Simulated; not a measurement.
# BGeH₄ (doublet): correlated methods under varied settings at distance Ge1–B2 = 2.130 Å, part 2 of 2

Gaussian basis; the settings change from run to run. Earlier steps stand in the parts before.

### Step 10. MRCISD+Q(relaxed)(5,4)/6-31G

File in.yaml:

```yaml
crystal:
  periodic: [false, false, false]
  atoms:
    - {symbol: Ge, position_ang: [0.000000, 0.000000, 0.305271]}
    - {symbol: B, position_ang: [0.000000, 0.000000, -1.824729]}
    - {symbol: H, position_ang: [0.000000, 1.255258, 1.189918]}
    - {symbol: H, position_ang: [0.000000, -1.255258, 1.189918]}
    - {symbol: H, position_ang: [0.000000, 1.042369, -2.404138]}
    - {symbol: H, position_ang: [0.000000, -1.042369, -2.404138]}
basis:
  gaussian: {orbitals: 6-31G}
magnetization: {spin_polarized: false, initial_magnetization: 1}
correlation: {method: fic_mrcisd_q_relaxed, electrons: outside_noble_gas, active_space: {window: {electrons: 5, orbitals: 4}, states: [{multiplicity: 2, weights: [0.5, 1]}], root: 1}}
accuracy: high
```

Run with:

```sh
dft run in.yaml --threads 1 --pin off --events-out ev --progress --plain --max-ram 2393MiB
```

What it wrote:

```text
Functional definition: HF
  name "HF"
  cite "Fock, Z. Phys. 61, 126 (1930) doi:10.1007/BF01340294"
  parent pbe
  exchange = exact_x
  correlation = 0
912 factors; integrals over basis functions are off by at most 4.6e-9 eV
mean field evaluation 1: about -57196.2471 eV, gradient 1.1e1 eV
mean field evaluation 2: about -57196.2804 eV, gradient 1.1e1 eV
mean field evaluation 4: about -57197.0523 eV, gradient 2.0e0 eV
mean field evaluation 8: about -57197.0780 eV, gradient 2.9e-1 eV
mean field evaluation 16: about -57197.0796 eV, gradient 7.6e-8 eV
mean field -57197.07964488 eV, -2101.9539073764 hartree, gradient 7.6e-8 eV, S^2 0.750000; 0 other end points of the search recorded, 0 dependent functions left out
[... 1 line left out ...]
state -57197.11318353 eV, -2101.9551398988 hartree
state -57193.77848992 eV, -2101.8325921692 hartree
contracted CI cycle   1: correlation 0.00000000 eV, 0.0000000000 hartree, residual 1.30e1 eV
contracted CI cycle   2: correlation -3.18813763 eV, -0.1171618971 hartree, residual 2.49e0 eV
contracted CI cycle   3: correlation -3.32737904 eV, -0.1222789244 hartree, residual 8.88e-1 eV
contracted CI cycle   4: correlation -3.34726097 eV, -0.1230095719 hartree, residual 2.66e-1 eV
contracted CI cycle   5: correlation -3.34873238 eV, -0.1230636450 hartree, residual 6.86e-2 eV
contracted CI cycle   6: correlation -3.34884998 eV, -0.1230679667 hartree, residual 2.57e-2 eV
contracted CI cycle   7: correlation -3.34886430 eV, -0.1230684929 hartree, residual 8.35e-3 eV
contracted CI cycle   8: correlation -3.34886574 eV, -0.1230685459 hartree, residual 2.73e-3 eV
contracted CI cycle   9: correlation -3.34886591 eV, -0.1230685522 hartree, residual 8.80e-4 eV
contracted CI cycle  10: correlation -3.34886593 eV, -0.1230685528 hartree, residual 2.56e-4 eV
contracted CI cycle  11: correlation -3.34886593 eV, -0.1230685529 hartree, residual 7.10e-5 eV
contracted CI cycle  12: correlation -3.34886593 eV, -0.1230685529 hartree, residual 2.08e-5 eV
contracted CI cycle  13: correlation -3.34886593 eV, -0.1230685529 hartree, residual 6.14e-6 eV
contracted CI cycle  14: correlation -3.34886593 eV, -0.1230685529 hartree, residual 1.99e-6 eV
state -57197.11318353 eV, -2101.9551398988 hartree; corrected -57200.74171338 eV, -2102.0884859115 hartree
contracted CI cycle   1: correlation 0.00000000 eV, 0.0000000000 hartree, residual 1.27e1 eV
contracted CI cycle   2: correlation -3.25508455 eV, -0.1196221509 hartree, residual 2.36e0 eV
contracted CI cycle   3: correlation -3.38735792 eV, -0.1244831074 hartree, residual 8.22e-1 eV
contracted CI cycle   4: correlation -3.40295784 eV, -0.1250563939 hartree, residual 3.32e-1 eV
contracted CI cycle   5: correlation -3.40569813 eV, -0.1251570978 hartree, residual 1.18e-1 eV
contracted CI cycle   6: correlation -3.40613810 eV, -0.1251732664 hartree, residual 5.20e-2 eV
contracted CI cycle   7: correlation -3.40621749 eV, -0.1251761841 hartree, residual 2.20e-2 eV
contracted CI cycle   8: correlation -3.40623047 eV, -0.1251766611 hartree, residual 7.33e-3 eV
contracted CI cycle   9: correlation -3.40623188 eV, -0.1251767129 hartree, residual 2.53e-3 eV
contracted CI cycle  10: correlation -3.40623205 eV, -0.1251767191 hartree, residual 9.53e-4 eV
contracted CI cycle  11: correlation -3.40623208 eV, -0.1251767200 hartree, residual 3.24e-4 eV
contracted CI cycle  12: correlation -3.40623208 eV, -0.1251767201 hartree, residual 1.32e-4 eV
contracted CI cycle  13: correlation -3.40623208 eV, -0.1251767202 hartree, residual 6.17e-5 eV
contracted CI cycle  14: correlation -3.40623208 eV, -0.1251767202 hartree, residual 2.39e-5 eV
contracted CI cycle  15: correlation -3.40623208 eV, -0.1251767202 hartree, residual 9.41e-6 eV
contracted CI cycle  16: correlation -3.40623208 eV, -0.1251767202 hartree, residual 3.46e-6 eV
state -57193.77848992 eV, -2101.8325921692 hartree; corrected -57197.50340041 eV, -2101.9694801048 hartree
state -57196.95334137 eV, -2101.9492658080 hartree
state -57193.28692397 eV, -2101.8145274538 hartree
[... 267 lines left out ...]
contracted CI cycle 253: correlation -3.57113105 eV, -0.1312366456 hartree, residual 2.70e0 eV
contracted CI cycle 254: correlation -3.57111807 eV, -0.1312361686 hartree, residual 2.88e0 eV
contracted CI cycle 255: correlation -3.57112673 eV, -0.1312364869 hartree, residual 2.78e0 eV
contracted CI cycle 256: correlation -3.57111464 eV, -0.1312360424 hartree, residual 2.95e0 eV
contracted CI cycle 257: correlation -3.57112268 eV, -0.1312363378 hartree, residual 2.86e0 eV
contracted CI cycle 258: correlation -3.57111142 eV, -0.1312359241 hartree, residual 3.02e0 eV
contracted CI cycle 259: correlation -3.57111887 eV, -0.1312361978 hartree, residual 2.93e0 eV
contracted CI cycle 260: correlation -3.57110841 eV, -0.1312358134 hartree, residual 3.10e0 eV
contracted CI cycle 261: correlation -3.57111530 eV, -0.1312360668 hartree, residual 3.00e0 eV
contracted CI cycle 262: correlation -3.57110559 eV, -0.1312357097 hartree, residual 3.17e0 eV
contracted CI cycle 263: correlation -3.57111197 eV, -0.1312359442 hartree, residual 3.07e0 eV
contracted CI cycle 264: correlation -3.57110295 eV, -0.1312356129 hartree, residual 3.24e0 eV
contracted CI cycle 265: correlation -3.57110885 eV, -0.1312358297 hartree, residual 3.14e0 eV
contracted CI cycle 266: correlation -3.57110049 eV, -0.1312355223 hartree, residual 3.30e0 eV
contracted CI cycle 267: correlation -3.57110594 eV, -0.1312357228 hartree, residual 3.21e0 eV
contracted CI cycle 268: correlation -3.57109819 eV, -0.1312354378 hartree, residual 3.37e0 eV
contracted CI cycle 269: correlation -3.57110323 eV, -0.1312356232 hartree, residual 3.28e0 eV
contracted CI cycle 270: correlation -3.57109604 eV, -0.1312353588 hartree, residual 3.43e0 eV
contracted CI cycle 271: correlation -3.57110070 eV, -0.1312355302 hartree, residual 3.35e0 eV
contracted CI cycle 272: correlation -3.57109403 eV, -0.1312352851 hartree, residual 3.50e0 eV
contracted CI cycle 273: correlation -3.57109835 eV, -0.1312354436 hartree, residual 3.41e0 eV
contracted CI cycle 274: correlation -3.57109216 eV, -0.1312352163 hartree, residual 3.56e0 eV
contracted CI cycle 275: correlation -3.57109615 eV, -0.1312353629 hartree, residual 3.48e0 eV
contracted CI cycle 276: correlation -3.57109041 eV, -0.1312351520 hartree, residual 3.62e0 eV
contracted CI cycle 277: correlation -3.57109410 eV, -0.1312352877 hartree, residual 3.54e0 eV
contracted CI cycle 278: correlation -3.57108877 eV, -0.1312350919 hartree, residual 3.68e0 eV
contracted CI cycle 279: correlation -3.57109220 eV, -0.1312352176 hartree, residual 3.60e0 eV
contracted CI cycle 280: correlation -3.57108725 eV, -0.1312350357 hartree, residual 3.73e0 eV
contracted CI cycle 281: correlation -3.57109042 eV, -0.1312351522 hartree, residual 3.66e0 eV
contracted CI cycle 282: correlation -3.57108582 eV, -0.1312349832 hartree, residual 3.79e0 eV
contracted CI cycle 283: correlation -3.57108876 eV, -0.1312350912 hartree, residual 3.71e0 eV
contracted CI cycle 284: correlation -3.57108448 eV, -0.1312349340 hartree, residual 3.84e0 eV
contracted CI cycle 285: correlation -3.57108721 eV, -0.1312350343 hartree, residual 3.77e0 eV
contracted CI cycle 286: correlation -3.57108323 eV, -0.1312348880 hartree, residual 3.90e0 eV
contracted CI cycle 287: correlation -3.57108576 eV, -0.1312349812 hartree, residual 3.82e0 eV
contracted CI cycle 288: correlation -3.57108205 eV, -0.1312348449 hartree, residual 3.95e0 eV
contracted CI cycle 289: correlation -3.57108441 eV, -0.1312349315 hartree, residual 3.88e0 eV
contracted CI cycle 290: correlation -3.57108095 eV, -0.1312348045 hartree, residual 4.00e0 eV
contracted CI cycle 291: correlation -3.57108315 eV, -0.1312348851 hartree, residual 3.93e0 eV
contracted CI cycle 292: correlation -3.57107992 eV, -0.1312347665 hartree, residual 4.05e0 eV
contracted CI cycle 293: correlation -3.57108197 eV, -0.1312348417 hartree, residual 3.98e0 eV
contracted CI cycle 294: correlation -3.57107895 eV, -0.1312347309 hartree, residual 4.09e0 eV
contracted CI cycle 295: correlation -3.57108086 eV, -0.1312348010 hartree, residual 4.03e0 eV
contracted CI cycle 296: correlation -3.57107804 eV, -0.1312346975 hartree, residual 4.14e0 eV
contracted CI cycle 297: correlation -3.57107982 eV, -0.1312347628 hartree, residual 4.07e0 eV
contracted CI cycle 298: correlation -3.57107719 eV, -0.1312346660 hartree, residual 4.18e0 eV
contracted CI cycle 299: correlation -3.57107885 eV, -0.1312347271 hartree, residual 4.12e0 eV
contracted CI cycle 300: correlation -3.57107638 eV, -0.1312346364 hartree, residual 4.23e0 eV
state -57193.28692397 eV, -2101.8145274538 hartree; corrected -57197.07191698 eV, -2101.9536233812 hartree
state -57197.11318353 eV, -2101.9551398988 hartree; corrected -57200.74171338 eV, -2102.0884859115 hartree
state -57193.77848992 eV, -2101.8325921692 hartree; corrected -57197.50340041 eV, -2101.9694801048 hartree
Total energy: -57197.50340041 eV, -2101.9694801048 hartree
```

Wall time 16 s (1 thread of Arm Neoverse V1, shared host).

From the report: 12 determinants; active occupations (of the averaged states) 1.99, 1.56, 1.34, 0.11.

### Step 11. The runs in one table

Where basis and cores are those of an earlier UCCSDT(Q)/cc-pVDZ run (-57211.9362 eV), and the state is the same kind, the miss against it is given.

| level | correlated | functions | energy (eV) | from UCCSDT(Q) (meV) | time |
| --- | --- | --- | --- | --- | --- |
| HF/cc-pVDZ |  | 61 | -57206.0657 | 5870.5 | 1.5 s |
| BCCD(T) on UHF/cc-pVDZ | outside noble gas | 61 | -57211.8986 | 37.6 | 9.5 s |
| BCCD on ROHF/6-31G* (beside a point charge, relativity set) | outside noble gas | 58 | -57677.4609 |  | 6.5 s |
| MP2 on ROHF/cc-pVDZ | outside noble gas | 61 | -57210.6650 | 1271.2 | 1.2 s |
| CCSD/cc-pVDZ (beside a point charge, on r2SCAN orbitals) | outside noble gas | 61 | -57212.0476 |  | 4 s |
| BCCD on UHF/def2-SVP (beside a point charge) | outside noble gas | 66 | -57205.0668 |  | 12 s |
| CCSD/STO-3G (on r2SCAN orbitals) | valence | 27 | -56557.9911 |  | 15 s |
| CCSD(T)/cc-pVDZ (on B3LYP orbitals) | valence | 61 | -57212.4353 |  | 25 s |
| MRCISD+Q(relaxed)(5,4)/6-31G (excited root 1 of an average) | outside noble gas | 46 | -57197.5034 |  | 16 s |

### Step 12. Outcome

The summary covers parts 1 to 2.

```
quantity                                      value
    runs                                          9
quickest                 MP2 on ROHF/cc-pVDZ, 1.2 s
 slowest  CCSD(T)/cc-pVDZ (on B3LYP orbitals), 25 s
```

In words: Total energies in different bases, with other cores or another treatment of relativity can't be set against each other. CCSD(T)/cc-pVDZ (on B3LYP orbitals) took 20 times as long as MP2 on ROHF/cc-pVDZ; the jobs differ in more than the method. Among the correlated runs with a miss given, it spans +38 to +1271 meV. Hartree-Fock, CASSCF and CASCI lack dynamic correlation by design.
